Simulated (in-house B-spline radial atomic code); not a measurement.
# O⁴⁺: ionisation energy by several methods

Aim: the ionisation energy of O⁴⁺ by several methods, each as the difference of two self-consistent energies (O⁴⁺ and the next ion, [He] 2s1).

Program: in-house B-spline radial atomic code version 1. Level of theory: non-relativistic, several functionals, spin-polarised; spherical all-electron atom at the radial basis limit. These are calculated values, not measurements, unless marked.

**1. Starting point**

```
element       : oxygen (Z = 8)
charge        : +4
electrons     : 4
configuration : [He] 2s2
nucleus       : point
```

Outer shells as boxes (Hund's rule):

[He] 2s2
```
[He] core
2s [↑↓]
```

Where spins are not typed, each open shell is filled with up spins first.

**2. B3LYP**

Settings, as recorded:

```ini
Z = 8
electrons = 4.0
configuration = [He] 2s2
hamiltonian = nr
method = b3lyp
spin_polarised = True
```

**3. revTPSS**

Settings, as recorded:

```ini
Z = 8
electrons = 4.0
configuration = [He] 2s2
hamiltonian = nr
method = revtpss,revtpss
spin_polarised = True
```

**4. TPSSh**

Settings, as recorded:

```ini
Z = 8
electrons = 4.0
configuration = [He] 2s2
hamiltonian = nr
method = tpssh
spin_polarised = True
```

**5. BP86**

Settings, as recorded:

```ini
Z = 8
electrons = 4.0
configuration = [He] 2s2
hamiltonian = nr
method = b88,p86
spin_polarised = True
```

**6. r2SCAN0**

Settings, as recorded:

```ini
Z = 8
electrons = 4.0
configuration = [He] 2s2
hamiltonian = nr
method = r2scan0
spin_polarised = True
```

**7. HSE06**

Settings, as recorded:

```ini
Z = 8
electrons = 4.0
configuration = [He] 2s2
hamiltonian = nr
method = hse06
spin_polarised = True
```

**8. LDA (PW92)**

Settings, as recorded:

```ini
Z = 8
electrons = 4.0
configuration = [He] 2s2
hamiltonian = nr
method = lda,pw
spin_polarised = True
```

**9. LDA (VWN5)**

Settings, as recorded:

```ini
Z = 8
electrons = 4.0
configuration = [He] 2s2
hamiltonian = nr
method = lda,vwn
spin_polarised = True
```

**10. PW91**

Settings, as recorded:

```ini
Z = 8
electrons = 4.0
configuration = [He] 2s2
hamiltonian = nr
method = pw91,pw91
spin_polarised = True
```

**11. LC-ωPBE**

Settings, as recorded:

```ini
Z = 8
electrons = 4.0
configuration = [He] 2s2
hamiltonian = nr
method = lc_wpbe
spin_polarised = True
```

Q: The tabulated ionisation energy is 113.899 ± 0.0005 eV (measured; NIST Atomic Spectra Database). What does each method give, and which comes nearest?

As calculated:

| method | rung | total energy (hartree) | ΔSCF (eV) | −ε highest (eV) | ΔSCF less tabulated (eV) |
| --- | --- | --- | --- | --- | --- |
| LDA (PW92) | LDA | -67.8099 | 112.18 | 102.17 (2s up) | -1.72 |
| LDA (VWN5) | LDA | -67.8113 | 112.19 | 102.18 (2s up) | -1.71 |
| BP86 | GGA | -68.3687 | 112.65 | 102.73 (2s up) | -1.25 |
| PW91 | GGA | -68.3362 | 112.73 | 102.73 (2s up) | -1.17 |
| revTPSS | meta-GGA | -68.3824 | 112.51 | 103.16 (2s up) | -1.38 |
| B3LYP | global hybrid | -68.3638 | 112.67 | 104.70 (2s up) | -1.22 |
| TPSSh | global hybrid | -68.3872 | 112.58 | 104.01 (2s up) | -1.32 |
| r2SCAN0 | global hybrid | -68.3399 | 111.94 | 105.37 (2s up) | -1.96 |
| HSE06 | range-separated hybrid | -68.3199 | 112.49 | 104.65 (2s up) | -1.40 |
| LC-ωPBE | range-separated hybrid | -68.3177 | 112.72 | 108.18 (2s up) | -1.18 |

**Reading.** Tables give 113.899 ± 0.0005 eV (measured; NIST Atomic Spectra Database) for the ionisation energy. PW91 misses by -1.17 eV, the least, and r2SCAN0 by -1.96 eV (1.7 %), the most. Mean absolute error by rung (exchange-only levels left out): LDA 1.72 eV, GGA 1.21 eV, meta-GGA 1.38 eV, global hybrid 1.50 eV, range-separated hybrid 1.29 eV. For the semilocal functionals minus the highest level recovers only 91 to 92 % of their own ΔSCF value, a mark of self-interaction.

**Sources of the measured values.**

NIST Atomic Spectra Database reports: ionisation energy of O⁴⁺ 113.899 eV.

Timing: 10 timed runs behind this took 0.03 to 0.12 s of wall time each (median 0.06 s), on one thread (processor not recorded).
